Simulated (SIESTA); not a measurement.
## RuRh under changes of volume

One of the cells (13.663 Å³/atom); the others are scaled copies at fixed shape and fractional positions:

```
Rh Ru
1.0
     2.70942    0.00000    0.00000
    -1.35471    2.34642    0.00000
     0.00000    0.00000    4.29837
Rh Ru
1 1
Direct
  0.66667 0.33333 0.00000
  0.00000 0.00000 0.50000
```

The cell comes from a database or a generator and needn't be the stable form of this composition.

| Property | Result |
| --- | --- |
| Program | SIESTA 5.4.2 |
| Functional | PBEsol |
| Potentials or basis | PseudoDojo 0.4 standard (PBEsol files) |
| Basis | DZP (energy shift 0.003 Ry; two zetas on semicore shells) |
| Grid cutoff | 800 Ry |
| Energy shift | 0.003 Ry |
| k mesh | 11 × 11 × 6 |
| Occupations | fermi-dirac, width 0.05 eV |
| Spin | no spin polarisation |

| volume (Å³/atom) | energy over the lowest point (meV/atom) | pressure (GPa) |
| --- | --- | --- |
| 12.843 | 42.34 | 20.0 |
| 13.117 | 15.49 | 11.9 |
| 13.390 | ? | ? |
| 13.663 | 0.00 | -2.2 |
| 13.937 | 8.91 | -7.9 |
| 14.210 | 26.76 | -12.8 |
| 14.483 | 52.70 | -17.3 |

Problem. What does the run at 13.390 Å³/atom give?

Solution. Energy over the lowest point 1.76 meV/atom; pressure 4.5 GPa.

Worked out: A Birch-Murnaghan fit of order 3 (a polynomial in V^(-2/3)) to the other rows has its minimum at 13.57 Å³/atom with B0 = V·E''(V) = 316 GPa and B' = 5.1 at fixed shape and positions, which overstates the stiffness. It gives 1.88 meV/atom at 13.390 Å³/atom, against the run's 1.76, and -dE/dV = 4.3 GPa, against 4.5.

Energies are extrapolated to zero smearing.

Caveats: the basis of atomic orbitals isn't converged, which shifts pressures, moduli and gaps.

Run times: 7 timed runs behind this (PBEsol single point; inputs of 2 atoms) took 1.7 to 2.2 min of wall time each (median 2 min), on one thread of Intel Xeon Platinum 8259CL (Skylake/Cascade Lake). Launch command of the longest: `siesta < RuRh.fdf > RuRh.out 2>&1`. The hosts were shared, so the times are rough.
